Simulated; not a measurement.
# InSb: a line through an energy map, part 2 of 2

Aim: follow the energy of InSb (F-43m, No. 216; 2 atoms in the cell) along one coordinate, equal normal strain along x, y and z, with the other held at amplitude of mode 6 (173 cm⁻¹) = −0.104 Å.

DFT PBEsol, scalar-relativistic, plane waves, PAW. The steps go on from the part before.

## 7. Grid point (−0.104 Å, 0.83 %)

The input, input.yaml:

```yaml
crystal:
  lattice:
    - [0.0, 3.2871909228, 3.2871909228]
    - [3.2871909228, 0.0, 3.2871909228]
    - [3.2871909228, 3.2871909228, 0.0]
  atoms:
    - { symbol: In, position: [-0.0159502752, 0.0159502752, -0.0159502752] }
    - { symbol: Sb, position: [0.7650408895, 0.7349591105, 0.7650408895] }
basis:
  ecutwfc: 420
kpoints:
  mp_grid: { grid: [12, 12, 12] }
hamiltonian:
  xc: pbesol
  pseudopotentials: { kind: paw, paw: { folder: soft_1 } }
scf:
  occupations: { method: gaussian, width: 0.15 }
output:
  forces: true
  stress: true
  eigenvalues: true
```

Command:

```
> dft run input.yaml --threads 1 --pin off --max-ram 2048MiB --backend cpu --events-out ev --progress --plain --runs-dir out
```

The log of the run:

```text
[... 35 lines left out ...]
SCF 1 converged in 8 iterations: F = -11933.658764 eV  dr2 = 5.60e-8
SCF converged after 8 iterations
Free energy (F): -11933.658764 eV
Harris-Foulkes:  -11933.658764 eV  (|F-HF|=7.52e-8)
Internal energy: -11933.657815 eV  (E = F + TS)
E sigma→0 (E₀):  -11933.658289 eV
Entropy (-TS):   -0.000949 eV (-0.475 meV/atom)
Fermi energy:    7.043335 eV
--- Per-component energies (eV) ---
  E_band       = -273.828096
  E_kinetic    = 381.947027
  E_local      = -3186.710570  (includes V_loc(G=0)·N_el)
  E_nonlocal   = 720.756158
  E_hartree    = 1313.570268
  E_xc         = -238.959790
  E_vxc        = -179.277163  (∫ρ·V_xc dr)
  E_paw        = -8607.430726  (= ΣΔE_a)
  E_vpaw       = -637.684141  (= ΣTr[D̂ρ^β])
  E_aug_tail   = 0.000268  (compensation charges beyond the density's cutoff)
  E_ewald      = -2317.398208
  E_core_change = 0.567759  (= ΣΔE_core)
  E_smearing   = -0.000949  (= −TS)
  E_closure    = -0.000000  (closes the sum)
  Σ components = -11933.658764   (vs F -11933.658764, Δ=0.00e0)
--- Forces (eV/Å), atoms counted from 1 ---
  atom   1  In    -0.00000000     1.20768979     0.00000000
  atom   2  Sb     0.00000000    -1.20771204     0.00000000
  max |Σ_I F_I| component: 2.23e-5 eV/Å
--- Stress (GPa, compression-positive) ---
       -0.178211       0.000000       2.987850
        0.000000      -0.893635       0.000000
        2.987850       0.000000      -0.178211
  P = ⅓ Tr σ = -0.4167 GPa (-4.167 kbar)
--- Band table (eV; the first three rows and the last of 280) ---
  k-point 0: bands = ["-21.6782", "-21.6746", "-21.6417", "-21.6323", "-21.6253", "-7.7172", "-7.7107", "-7.6581", "-7.6121", "-7.6078", "-3.6809", "6.2927", "6.3437", "6.8754", "7.1550", "9.5251", "9.7151", "10.1461"]
  k-point 1: bands = ["-21.6782", "-21.6746", "-21.6417", "-21.6323", "-21.6252", "-7.7159", "-7.7123", "-7.6586", "-7.6121", "-7.6076", "-3.6245", "5.5864", "6.2702", "6.8727", "7.4345", "9.6213", "9.8851", "10.2660"]
  k-point 2: bands = ["-21.6780", "-21.6747", "-21.6416", "-21.6321", "-21.6250", "-7.7172", "-7.7124", "-7.6594", "-7.6123", "-7.6071", "-3.4607", "4.5204", "6.0888", "6.7008", "7.5073", "9.8870", "10.4487", "10.5511"]
  k-point 279: bands = ["-21.6764", "-21.6756", "-21.6403", "-21.6304", "-21.6259", "-7.7796", "-7.6783", "-7.6238", "-7.6208", "-7.6054", "-1.9154", "1.1551", "4.4829", "4.8311", "7.7181", "8.5152", "14.3981", "15.0441"]
```

Wall time 16 s (1 thread of Intel Xeon 6975P-C (Granite Rapids), shared host); peak memory 0.65 GiB.

That is 131 meV from the zero.

## 8. Grid point (−0.104 Å, 1.67 %)

input.yaml: that of step 7 with these lines changed.

```diff
@@ -2,5 +2,5 @@
   lattice:
-    - [0.0, 3.2871909228, 3.2871909228]
-    - [3.2871909228, 0.0, 3.2871909228]
-    - [3.2871909228, 3.2871909228, 0.0]
+    - [0.0, 3.3145760301, 3.3145760301]
+    - [3.3145760301, 0.0, 3.3145760301]
+    - [3.3145760301, 3.3145760301, 0.0]
   atoms:
```

Command:

```
> dft run input.yaml --threads 1 --pin off --max-ram 2048MiB --backend cpu --events-out ev --progress --plain --runs-dir out
```

The log of the run:

```text
Warning: <dir> the record states the generating functional pbe (its physics header spells it `PBE`), which answers neither for hamiltonian.xc's functional nor for the pbesol family's — results may be inconsistent (PPs are generated against a specific XC)
Warning: <dir> the record states the generating functional pbe (its physics header spells it `PBE`), which answers neither for hamiltonian.xc's functional nor for the pbesol family's — results may be inconsistent (PPs are generated against a specific XC)
Warning: RAYON_NUM_THREADS=1 ignored (pool sized by the plan → 1); use --threads N
[... 7 set-up lines as earlier in the session ...]
Crystal: 2 atoms, lattice volume = 72.831 Å³
Basis set: ecut = 420 eV, 1411 PW (Γ), exchange–correlation on 64×64×64 points (8 copies of the dense FFT grid, shifted against one another)
Bands: 18, of which v1, the nominal top of the filled ones, is band 14 counted from 1 (13 counted from 0)
[... 1 set-up line as earlier in the session ...]
Space group: Imm2 (ITA 44), of the structure as read, at distance tolerance 4.2e-5 Å
k-points: 280 of 1728 (time reversal used)
[... 10 set-up lines as earlier in the session ...]
SCF iter   1: F=—  HF=-11933.698854 eV  |F-HF|=—  |Δ(HF+E_count)|=         —  Δρ=2.02e-2  dr2=2.61e-1  ethr=3.10e-3  ⟨swp⟩=5.8  Hψ=27150  notcnv=0
preconditioner: auto → Kerker (q_TF=auto, 2.326 Å⁻¹)  [metal: Δε(μ)=0.038 eV  Ē_g=13.713 eV  σ=0.150 eV  W_gap=0.14  n_scr=14 (ndim 8)  ℏωp=18.5 eV  f_vac=0.031  D(μ)=0.09/eV (n_scr^D=0)]
SCF iter   2: F=—  HF=-11933.665646 eV  |F-HF|=—  |Δ(HF+E_count)|=   3.32e-2  Δρ=1.30e-2  dr2=1.22e-1  ethr=9.34e-4  ⟨swp⟩=1.0  Hψ=7284  notcnv=0
SCF iter   3: F=—  HF=-11933.646966 eV  |F-HF|=—  |Δ(HF+E_count)|=   1.87e-2  Δρ=2.52e-3  dr2=1.16e-2  ethr=4.36e-4  ⟨swp⟩=1.2  Hψ=5696  notcnv=0
SCF iter   4: F=—  HF=-11933.647686 eV  |F-HF|=—  |Δ(HF+E_count)|=   7.20e-4  Δρ=1.11e-3  dr2=2.10e-3  ethr=4.15e-5  ⟨swp⟩=1.9  Hψ=6146  notcnv=0
SCF iter   5: F=—  HF=-11933.648725 eV  |F-HF|=—  |Δ(HF+E_count)|=   1.04e-3  Δρ=2.89e-4  dr2=1.08e-4  ethr=7.51e-6  ⟨swp⟩=2.0  Hψ=6702  notcnv=0
SCF iter   6: F=—  HF=-11933.648873 eV  |F-HF|=—  |Δ(HF+E_count)|=   1.48e-4  Δρ=8.96e-5  dr2=5.18e-6  ethr=3.85e-7  ⟨swp⟩=2.0  Hψ=7568  notcnv=0
SCF iter   7: F=—  HF=-11933.648882 eV  |F-HF|=—  |Δ(HF+E_count)|=   8.34e-6  Δρ=2.78e-5  dr2=6.68e-7  ethr=1.85e-8  ⟨swp⟩=2.0  Hψ=7563  notcnv=0
SCF iter   8: F=-11933.648883 eV  HF=-11933.648883 eV  |F-HF|=9.21e-8  |Δ(HF+E_count)|=   1.47e-6  Δρ=7.19e-6  dr2=6.67e-8  ethr=3.57e-10  ⟨swp⟩=7.8  Hψ=27525  notcnv=0
SCF 1 converged in 8 iterations: F = -11933.648883 eV  dr2 = 6.67e-8
SCF converged after 8 iterations
Free energy (F): -11933.648883 eV
Harris-Foulkes:  -11933.648883 eV  (|F-HF|=9.21e-8)
Internal energy: -11933.647834 eV  (E = F + TS)
E sigma→0 (E₀):  -11933.648358 eV
Entropy (-TS):   -0.001050 eV (-0.525 meV/atom)
Fermi energy:    6.726497 eV
--- Per-component energies (eV) ---
  E_band       = -280.952743
  E_kinetic    = 381.229364
  E_local      = -3217.248472  (includes V_loc(G=0)·N_el)
  E_nonlocal   = 720.626975
  E_hartree    = 1325.319032
  E_xc         = -238.694279
  E_vxc        = -178.915373  (∫ρ·V_xc dr)
  E_paw        = -8607.196667  (= ΣΔE_a)
  E_vpaw       = -637.282493  (= ΣTr[D̂ρ^β])
  E_aug_tail   = 0.000263  (compensation charges beyond the density's cutoff)
  E_ewald      = -2298.251808
  E_core_change = 0.567759  (= ΣΔE_core)
  E_smearing   = -0.001050  (= −TS)
  E_closure    = -0.000000  (closes the sum)
  Σ components = -11933.648883   (vs F -11933.648883, Δ=0.00e0)
--- Forces (eV/Å), atoms counted from 1 ---
  atom   1  In    -0.00000000     1.13491665     0.00000000
  atom   2  Sb     0.00000000    -1.13493782     0.00000000
  max |Σ_I F_I| component: 2.12e-5 eV/Å
--- Stress (GPa, compression-positive) ---
       -1.119139       0.000000       2.593624
       -0.000000      -1.747308       0.000000
        2.593624       0.000000      -1.119139
  P = ⅓ Tr σ = -1.3285 GPa (-13.285 kbar)
--- Band table (eV; the first three rows and the last of 280) ---
  k-point 0: bands = ["-21.9471", "-21.9439", "-21.9128", "-21.9033", "-21.8969", "-7.9692", "-7.9631", "-7.9164", "-7.8729", "-7.8700", "-3.8380", "5.8578", "6.0464", "6.5717", "6.8521", "9.2252", "9.4130", "9.8418"]
  k-point 1: bands = ["-21.9471", "-21.9439", "-21.9128", "-21.9033", "-21.8969", "-7.9680", "-7.9645", "-7.9168", "-7.8730", "-7.8699", "-3.7839", "5.2229", "5.9762", "6.5690", "7.0831", "9.3152", "9.5727", "9.9578"]
  k-point 2: bands = ["-21.9469", "-21.9439", "-21.9127", "-21.9032", "-21.8967", "-7.9688", "-7.9648", "-7.9175", "-7.8731", "-7.8694", "-3.6268", "4.2098", "5.8025", "6.4075", "7.1508", "9.5725", "10.1023", "10.2350"]
  k-point 279: bands = ["-21.9455", "-21.9447", "-21.9116", "-21.9016", "-21.8975", "-8.0257", "-7.9339", "-7.8843", "-7.8826", "-7.8667", "-2.1584", "0.9510", "4.2560", "4.6082", "7.4348", "8.2436", "13.9497", "14.5947"]
```

Run time: 16 s. Hardware: 1 thread of Intel Xeon 6975P-C (Granite Rapids), shared host; peak memory 0.67 GiB.

On the map this point reads 141 meV.

## 9. The run at (−0.104 Å, 2.50 %)

input.yaml: that of step 8 with these lines changed.

```diff
@@ -2,5 +2,5 @@
   lattice:
-    - [0.0, 3.3145760301, 3.3145760301]
-    - [3.3145760301, 0.0, 3.3145760301]
-    - [3.3145760301, 3.3145760301, 0.0]
+    - [0.0, 3.3416351243, 3.3416351243]
+    - [3.3416351243, 0.0, 3.3416351243]
+    - [3.3416351243, 3.3416351243, 0.0]
   atoms:
```

Command:

```
> dft run input.yaml --threads 1 --pin off --max-ram 2048MiB --backend cpu --events-out ev --progress --plain --runs-dir out
```

The log of the run:

```text
Warning: <dir> the record states the generating functional pbe (its physics header spells it `PBE`), which answers neither for hamiltonian.xc's functional nor for the pbesol family's — results may be inconsistent (PPs are generated against a specific XC)
Warning: <dir> the record states the generating functional pbe (its physics header spells it `PBE`), which answers neither for hamiltonian.xc's functional nor for the pbesol family's — results may be inconsistent (PPs are generated against a specific XC)
Warning: RAYON_NUM_THREADS=1 ignored (pool sized by the plan → 1); use --threads N
[... 7 set-up lines as earlier in the session ...]
Crystal: 2 atoms, lattice volume = 74.629 Å³
Basis set: ecut = 420 eV, 1459 PW (Γ), exchange–correlation on 64×64×64 points (8 copies of the dense FFT grid, shifted against one another)
Bands: 18, of which v1, the nominal top of the filled ones, is band 14 counted from 1 (13 counted from 0)
[... 2 set-up lines as earlier in the session ...]
k-points: 280 of 1728 (time reversal used)
[... 10 set-up lines as earlier in the session ...]
SCF iter   1: F=—  HF=-11933.678916 eV  |F-HF|=—  |Δ(HF+E_count)|=         —  Δρ=1.96e-2  dr2=2.55e-1  ethr=3.10e-3  ⟨swp⟩=5.8  Hψ=26937  notcnv=0
preconditioner: auto → Kerker (q_TF=auto, 2.317 Å⁻¹)  [metal: Δε(μ)=0.083 eV  Ē_g=13.623 eV  σ=0.150 eV  W_gap=0.30  n_scr=14 (ndim 8)  ℏωp=18.2 eV  f_vac=0.037  D(μ)=0.10/eV (n_scr^D=0)]
SCF iter   2: F=—  HF=-11933.645579 eV  |F-HF|=—  |Δ(HF+E_count)|=   3.33e-2  Δρ=1.26e-2  dr2=1.19e-1  ethr=9.12e-4  ⟨swp⟩=1.0  Hψ=7283  notcnv=0
SCF iter   3: F=—  HF=-11933.627462 eV  |F-HF|=—  |Δ(HF+E_count)|=   1.81e-2  Δρ=2.43e-3  dr2=1.12e-2  ethr=4.23e-4  ⟨swp⟩=1.2  Hψ=5847  notcnv=0
SCF iter   4: F=—  HF=-11933.628220 eV  |F-HF|=—  |Δ(HF+E_count)|=   7.58e-4  Δρ=1.09e-3  dr2=2.08e-3  ethr=4.00e-5  ⟨swp⟩=1.9  Hψ=6185  notcnv=0
SCF iter   5: F=—  HF=-11933.629283 eV  |F-HF|=—  |Δ(HF+E_count)|=   1.06e-3  Δρ=3.30e-4  dr2=1.37e-4  ethr=7.42e-6  ⟨swp⟩=2.0  Hψ=6739  notcnv=0
SCF iter   6: F=—  HF=-11933.629430 eV  |F-HF|=—  |Δ(HF+E_count)|=   1.46e-4  Δρ=1.02e-4  dr2=7.94e-6  ethr=4.89e-7  ⟨swp⟩=2.0  Hψ=7566  notcnv=0
SCF iter   7: F=—  HF=-11933.629445 eV  |F-HF|=—  |Δ(HF+E_count)|=   1.57e-5  Δρ=2.77e-5  dr2=6.87e-7  ethr=2.84e-8  ⟨swp⟩=2.0  Hψ=7568  notcnv=0
SCF iter   8: F=-11933.629447 eV  HF=-11933.629447 eV  |F-HF|=8.73e-8  |Δ(HF+E_count)|=   1.80e-6  Δρ=7.35e-6  dr2=7.28e-8  ethr=3.57e-10  ⟨swp⟩=7.8  Hψ=26316  notcnv=0
SCF 1 converged in 8 iterations: F = -11933.629447 eV  dr2 = 7.28e-8
SCF converged after 8 iterations
Free energy (F): -11933.629447 eV
Harris-Foulkes:  -11933.629447 eV  (|F-HF|=8.73e-8)
Internal energy: -11933.628295 eV  (E = F + TS)
E sigma→0 (E₀):  -11933.628871 eV
Entropy (-TS):   -0.001152 eV (-0.576 meV/atom)
Fermi energy:    6.425780 eV
--- Per-component energies (eV) ---
  E_band       = -287.790646
  E_kinetic    = 380.555771
  E_local      = -3247.015964  (includes V_loc(G=0)·N_el)
  E_nonlocal   = 720.503791
  E_hartree    = 1336.812486
  E_xc         = -238.446503
  E_vxc        = -178.576027  (∫ρ·V_xc dr)
  E_paw        = -8606.964323  (= ΣΔE_a)
  E_vpaw       = -636.884824  (= ΣTr[D̂ρ^β])
  E_aug_tail   = 0.000262  (compensation charges beyond the density's cutoff)
  E_ewald      = -2279.641574
  E_core_change = 0.567759  (= ΣΔE_core)
  E_smearing   = -0.001152  (= −TS)
  E_closure    = -0.000000  (closes the sum)
  Σ components = -11933.629447   (vs F -11933.629447, Δ=0.00e0)
--- Forces (eV/Å), atoms counted from 1 ---
  atom   1  In    -0.00000000     1.06646441    -0.00000000
  atom   2  Sb     0.00000000    -1.06648852     0.00000000
  max |Σ_I F_I| component: 2.41e-5 eV/Å
--- Stress (GPa, compression-positive) ---
       -1.932155      -0.000000       2.239845
       -0.000000      -2.482095       0.000000
        2.239845       0.000000      -1.932155
  P = ⅓ Tr σ = -2.1155 GPa (-21.155 kbar)
--- Band table (eV; the first three rows and the last of 280) ---
  k-point 0: bands = ["-22.2054", "-22.2024", "-22.1730", "-22.1634", "-22.1577", "-8.2119", "-8.2061", "-8.1650", "-8.1237", "-8.1221", "-3.9891", "5.4419", "5.7636", "6.2828", "6.5631", "8.9384", "9.1240", "9.5505"]
  k-point 1: bands = ["-22.2053", "-22.2024", "-22.1730", "-22.1634", "-22.1576", "-8.2108", "-8.2074", "-8.1653", "-8.1237", "-8.1220", "-3.9371", "4.8703", "5.6965", "6.2793", "6.7529", "9.0227", "9.2743", "9.6629"]
  k-point 2: bands = ["-22.2052", "-22.2024", "-22.1730", "-22.1633", "-22.1575", "-8.2113", "-8.2079", "-8.1658", "-8.1238", "-8.1216", "-3.7864", "3.9095", "5.5300", "6.1274", "6.8130", "9.2719", "9.7724", "9.9326"]
  k-point 279: bands = ["-22.2039", "-22.2031", "-22.1719", "-22.1619", "-22.1582", "-8.2630", "-8.1798", "-8.1348", "-8.1343", "-8.1178", "-2.3909", "0.7556", "4.0395", "4.3953", "7.1630", "7.9836", "13.5200", "14.1638"]
```

It took 16 s on 1 thread of Intel Xeon 6975P-C (Granite Rapids), shared host; peak memory 0.67 GiB.

That is 160 meV from the zero.

## 10. Results

The summary covers parts 1 to 2.

```
equal normal strain along x, y and z (%)  step  energy (meV)  slope (meV per %)  pressure (GPa)  band gap on the k-mesh (eV)  largest force on an atom (eV/Å)
                                   −2.50     3           210                −57             4.6                        0.098                             1.53
                                   −1.67     4           170                −39             3.1                        0.070                             1.45
                                   −0.83     5           144                −23             1.8                        0.018                             1.36
                                    0.00     6           132                 −8             0.6                        0.000                             1.28
                                    0.83     7           131                  5            −0.4                        0.000                             1.21
                                    1.67     8           141                 18            −1.3                        0.000                             1.14
                                    2.50     9           160                 29            −2.1                        0.000                             1.07
```

Energies count from the relaxed high-symmetry cell. Slopes come from the forces (and the stress, where the cell changes), not from differences of energies.

In words: The lowest point of the line is at 0.83 %, 131 meV from the zero. A fit to energies and slopes at the lowest point and its two neighbours puts the minimum at 0.480 %, with a curvature of about 16 meV per %². The highest point computed, at −2.50 %, lies 79 meV above the lowest. The gap on the mesh reads zero on part of the line; semilocal functionals close small gaps early. This is one cut through a surface in two coordinates; the map's lowest point lies off it. The gap on the mesh closes on part of the grid. Spin-orbit coupling is left out, which matters for the bands of Sb.
